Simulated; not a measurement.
# CrClO: properties at the relaxed cell, part 2 of 3

This session takes CrClO and sets out to see whether it has a gap, which orbitals make up the states near it and how charge is shared, get the carriers' masses and compare with the cell as listed.

DFT PBE+U+D3(BJ), scalar-relativistic, plane waves, PAW. Earlier steps stand in the parts before.

### 4 Eigenvalues a small step from each edge

Contents of input.yaml:

```yaml
crystal:
  lattice:
    - [3.2199288519, 0.0, 0.0]
    - [0.0, 3.8945983028, 0.0]
    - [0.0, 0.0, 7.8094001315]
  atoms:
    - { symbol: Cr, position: [0.0, 0.0, 0.1093205007], spin: 2.77 }
    - { symbol: Cr, position: [0.5, 0.5, 0.8906794993], spin: 2.77 }
    - { symbol: Cl, position: [0.0, 0.5, 0.6726778696] }
    - { symbol: Cl, position: [0.5, 0.0, 0.3273221304] }
    - { symbol: O, position: [0.5, 0.0, 0.9470895896] }
    - { symbol: O, position: [0.0, 0.5, 0.0529104104] }
basis:
  ecutwfc: 420
kpoints:
  mp_grid: { grid: [8, 8, 4] }
hamiltonian:
  xc: pbe
  dispersion: d3bj
  hubbard: { sites: [{ species: Cr, l: d, u_eff: 3.7 }] }
scf:
  occupations: { method: gaussian, width: 0.02 }
output:
  forces: false
  stress: false
  eigenvalues: true
  populations: true
  eigenstates:
    kpoints:
      - [0.0, 0.0, 0.5]
      - [0.010249352, 0.0, 0.5]
      - [-0.010249352, 0.0, 0.5]
      - [0.0, 0.012396891, 0.5]
      - [0.0, -0.012396891, 0.5]
      - [0.0, 0.0, 0.524858093]
      - [0.0, 0.0, 0.475141907]
      - [0.007247386, 0.008765926, 0.5]
      - [-0.007247386, -0.008765926, 0.5]
      - [0.007247386, 0.0, 0.517577326]
      - [-0.007247386, 0.0, 0.482422674]
      - [0.0, 0.008765926, 0.517577326]
      - [0.0, -0.008765926, 0.482422674]
      - [0.005917466, 0.007157349, 0.514351826]
      - [-0.005917466, -0.007157349, 0.485648174]
      - [0.317708, 0.0, -0.5]
      - [0.327957352, 0.0, -0.5]
      - [0.307458648, 0.0, -0.5]
      - [0.317708, 0.012396891, -0.5]
      - [0.317708, -0.012396891, -0.5]
      - [0.317708, 0.0, -0.475141907]
      - [0.317708, 0.0, -0.524858093]
      - [0.324955386, 0.008765926, -0.5]
      - [0.310460614, -0.008765926, -0.5]
      - [0.324955386, 0.0, -0.482422674]
      - [0.310460614, 0.0, -0.517577326]
      - [0.317708, 0.008765926, -0.482422674]
      - [0.317708, -0.008765926, -0.517577326]
      - [0.323625466, 0.007157349, -0.485648174]
      - [0.311790534, -0.007157349, -0.514351826]
    e_range: [-3.140511, 3.140511]
magnetization:
  spin_polarized: true
checkpoint:
  read: start.run
  write: ck
  compress: false
  write_wavefunctions: false
  write_every: 100000
```

The run is started by

```bash
$ dft run input.yaml --threads 2 --pin off --max-ram 5120MiB --backend cpu --events-out ev --progress --plain --runs-dir out
```

The log of the run:

```text
[... 40 lines left out ...]
SCF 1 converged in 3 iterations: F = -10050.921884 eV  dr2 = 2.05e-10
NSCF: frozen V_eff on 30 k-points
SCF converged after 3 iterations
Magnetization: 6.0000 μB (30.0000 up, 24.0000 down)
Absolute magnetization: 6.5737 μB (∫|ρ↑−ρ↓|, with the PAW one-centre terms)
Spin contamination: 0.0933 ħ² per cell (⟨S²⟩ above its minimum at these occupations)
Per-site moments (μB) at R_I (Å): [(2.5223770956692646, 0.8235590914685246), (2.5223770956692633, 0.8235590914685246), (-0.038515363731949075, 0.966550276416154), (-0.03851536373194941, 0.966550276416154), (-0.06835983033452823, 0.8235590914685246), (-0.068359830334528, 0.8235590914685246)]
Free energy (F): -10050.921884 eV
Harris-Foulkes:  -10050.921884 eV  (|F-HF|=7.51e-10)
Internal energy: -10050.921884 eV  (E = F + TS)
E sigma→0 (E₀):  -10050.921884 eV
Fermi energy:    6.781020 eV
--- Per-component energies (eV) ---
  E_band       = -697.380972
  E_kinetic    = 1350.238254
  E_local      = -7865.557219  (includes V_loc(G=0)·N_el)
  E_nonlocal   = 313.781641
  E_hartree    = 3419.235718
  E_xc         = -638.006591
  E_vxc        = -784.288316  (∫ρ·V_xc dr)
  E_hubbard    = 3.911375  (on-site DFT+U / exact-exchange correction)
  E_vhub       = -8.276984  (the Hubbard potential's part of the band-sum identity)
  E_paw        = -4025.370261  (= ΣΔE_a)
  E_vpaw       = -541.754562  (= ΣTr[D̂ρ^β])
  E_aug_tail   = 0.005794  (compensation charges beyond the density's cutoff)
  E_ewald      = -2607.993411
  E_disp       = -1.167184  (pairwise vdW)
  E_smearing   = -0.000000  (= −TS)
  E_closure    = -0.000000  (closes the sum)
  Σ components = -10050.921884   (vs F -10050.921884, Δ=0.00e0)
--- Band table (eV; the first three rows and the last of 150) ---
  k-point 0 ↑: bands = ["-66.9593", "-66.9458", "-38.2988", "-38.2913", "-38.2904", "-38.2554", "-38.2436", "-38.2404", "-12.7204", "-11.3691", "-8.6122", "-8.4797", "-0.3602", "-0.1417", "0.9072", "1.3743", "2.5727", "2.6840", "2.6989", "2.9544", "3.2627", "3.4454", "3.7341", "3.8700", "3.9343", "4.0286", "4.8439", "4.8930", "5.5721", "5.7395", "7.8311", "8.3434", "8.5935", "8.6142", "11.5679", "13.4877"]
  k-point 1 ↑: bands = ["-66.9594", "-66.9457", "-38.2988", "-38.2912", "-38.2904", "-38.2554", "-38.2436", "-38.2404", "-12.7198", "-11.3693", "-8.6642", "-8.4229", "-0.3600", "-0.2133", "1.0025", "1.3752", "2.5379", "2.6721", "2.6989", "3.0295", "3.3483", "3.4454", "3.6967", "3.8184", "3.8985", "4.0811", "4.7947", "4.8332", "5.4273", "5.8718", "7.7877", "8.3725", "8.5481", "8.6710", "11.9151", "13.4229"]
  k-point 2 ↑: bands = ["-66.9595", "-66.9456", "-38.2988", "-38.2912", "-38.2904", "-38.2554", "-38.2436", "-38.2404", "-12.7192", "-11.3694", "-8.6983", "-8.3839", "-0.3598", "-0.2754", "1.0880", "1.3763", "2.5077", "2.6607", "2.6989", "3.1418", "3.4434", "3.4454", "3.6072", "3.7787", "3.8491", "4.1409", "4.7380", "4.7777", "5.3396", "5.9471", "7.7529", "8.3951", "8.5287", "8.7019", "12.5582", "12.9804"]
  k-point 74 ↓: bands = ["-63.8171", "-63.8171", "-35.3228", "-35.3228", "-35.1972", "-35.1972", "-35.1408", "-35.1408", "-11.6544", "-11.6544", "-7.9880", "-7.9880", "0.2358", "0.2358", "2.0063", "2.0063", "2.6108", "2.6108", "2.6544", "2.6544", "3.3380", "3.3380", "4.1767", "4.1767", "9.7628", "9.7628", "10.1421", "10.1421", "10.4336", "10.4336", "10.5033", "10.5033", "11.0433", "11.0433", "14.3190", "14.3190"]
Occupation matrices written to <dir>
--- Löwdin populations: 6 sites ---
  site symbol       q [e]    m [muB]
     0     Cr     12.7609     3.0491
     1     Cr     12.7609     3.0491
     2     Cl      7.3013    -0.0378
     3     Cl      7.3013    -0.0378
     4      O      6.7904    -0.0624
     5      O      6.7904    -0.0624
  spilling = 0.005457 (of n_electrons = 54.000000)
```

It took 18 s on 2 threads of Arm Neoverse V2, shared host; peak memory 0.71 GiB.

The search puts the valence top at k = (0.000, 0.000, 0.500) and the conduction bottom at (0.318, 0.000, -0.500), 1.64 eV apart.

Effective masses from the curvature, by central differences over 0.02 1/Å, in electron masses along Cartesian directions (n/a: flat, of the wrong sign, or not an extremum):

```csv
carrier,band,x,y,z,[110],[101],[011],[111]
hole,30 up,2.52,0.58,2.01,0.95,2.26,0.89,1.14
electron,31 up,1.39,0.99,3.81,1.16,2.05,1.58,1.51
```

### 5 The cell as listed, for comparison

Contents of input.yaml:

```yaml
crystal:
  lattice:
    - [3.19007562, 0.0, 0.0]
    - [0.0, 3.86656054, 0.0]
    - [0.0, 0.0, 7.95246044]
  atoms:
    - { symbol: Cr, position: [0.0, 0.0, 0.10604032], spin: 2.77 }
    - { symbol: Cr, position: [0.5, 0.5, 0.89395968], spin: 2.77 }
    - { symbol: Cl, position: [0.0, 0.5, 0.68142194] }
    - { symbol: Cl, position: [0.5, 0.0, 0.31857806] }
    - { symbol: O, position: [0.5, 0.0, 0.9478179] }
    - { symbol: O, position: [0.0, 0.5, 0.0521821] }
basis:
  ecutwfc: 420
kpoints:
  mp_grid: { grid: [8, 8, 4] }
hamiltonian:
  xc: pbe
  dispersion: d3bj
  hubbard: { sites: [{ species: Cr, l: d, u_eff: 3.7 }] }
scf:
  occupations: { method: gaussian, width: 0.02 }
output:
  forces: true
  stress: true
  eigenvalues: true
  populations: true
magnetization:
  spin_polarized: true
```

The run is started by

```bash
$ dft run input.yaml --threads 2 --pin off --max-ram 5120MiB --backend cpu --events-out ev --progress --plain --runs-dir out
```

The log of the run, shortened:

```text
Warning: RAYON_NUM_THREADS=2 ignored (pool sized by the plan → 2); use --threads N
Cr: projections on atomic orbitals take those of the free atom [Ne] 3s2 3p6 3d5 4s1, of charge +0.00 (hamiltonian.pseudopotentials.projection_atoms); the dataset's partial waves leave at most 7.0e-7 of an orbital's norm unspanned inside its sphere
[...]
        0.000000       2.594446       0.000000
       -0.000000       0.000000       2.311355
  P = ⅓ Tr σ = 2.6383 GPa (26.383 kbar)
--- Band table (eV; the first three rows and the last of 150) ---
[...]
Occupation matrices written to <dir>
--- Löwdin populations: 6 sites ---
  site symbol       q [e]    m [muB]
     0     Cr     12.7724     3.0280
     1     Cr     12.7724     3.0280
     2     Cl      7.2963    -0.0291
     3     Cl      7.2963    -0.0291
     4      O      6.7855    -0.0487
     5      O      6.7855    -0.0487
  spilling = 0.005400 (of n_electrons = 54.000000)
```

Wall time 42 s (2 threads of Arm Neoverse V2, shared host); peak memory 0.79 GiB.

Site by site:

```csv
atom,moment in the atom's sphere (μB),Löwdin electrons
Cr1,2.49,12.77
Cr2,2.49,12.77
Cl3,-0.03,7.30
Cl4,-0.03,7.30
O5,-0.06,6.79
O6,-0.06,6.79
```

The Löwdin counts miss 0.29 of the 54 electrons, which the atomic orbitals do not span, so they are no charges.

### 6 Atoms relaxed in the listed cell

Changes to input.yaml since step 5:

```diff
@@ -29 +29,5 @@
   spin_polarized: true
+relax:
+  adjacent_minimum: "off"
+  f_tol: 0.01
+  max_steps: 40
```

The run is started by

```bash
$ dft run input.yaml --threads 2 --pin off --max-ram 5120MiB --backend cpu --events-out ev --progress --plain --runs-dir out
```

The log of the run, shortened:

```text
Warning: output.stress: scf.convergence.dr2_threshold = 1e-7 eV (the SCF's general default) is looser than the 6e-10 eV advised for a printed stress (1e-10 eV for each atom of the cell: 6). What an SCF threshold leaves in a stress goes as its square root, and in the free energy as the [...]
Warning: RAYON_NUM_THREADS=2 ignored (pool sized by the plan → 2); use --threads N
[...]
    - { symbol: Cl, position: [7.44302727753221e-19, 0.5000000000000001, 0.6760433450824973] }
    - { symbol: Cl, position: [0.5, 2.269658145711814e-34, 0.3239566549175028] }
    - { symbol: O, position: [0.5, 2.8212638759383866e-36, 0.9479242443690785] }
    - { symbol: O, position: [1.4716186141591768e-20, 0.5000000000000001, 0.052075755630921684] }
--- Löwdin populations: 6 sites ---
  site symbol       q [e]    m [muB]
     0     Cr     12.7651     3.0411
     1     Cr     12.7651     3.0411
     2     Cl      7.3007    -0.0339
     3     Cl      7.3007    -0.0339
     4      O      6.7875    -0.0577
     5      O      6.7875    -0.0577
  spilling = 0.005435 (of n_electrons = 54.000000)
```

Wall time 80 s (2 threads of Arm Neoverse V2, shared host); peak memory 0.89 GiB.

The steps of the relaxation:

| step | E - E(step 1) (eV/cell) | largest force component (eV/Å) |
| --- | --- | --- |
| 1 | 0.0000 | 0.2847 |
| 2 | -0.0143 | 0.0413 |
| 3 | -0.0146 | 0.0145 |
| 4 | -0.0147 | 0.0042 |

Step 1 is the start.

By site:

```csv
atom,moment in the atom's sphere (μB),Löwdin electrons
Cr1,2.51,12.77
Cr2,2.51,12.77
Cl3,-0.04,7.30
Cl4,-0.04,7.30
O5,-0.06,6.79
O6,-0.06,6.79
```

The Löwdin counts miss 0.29 of the 54 electrons, which the atomic orbitals do not span, so they are no charges.

(Part 2 of 3 ends here.)
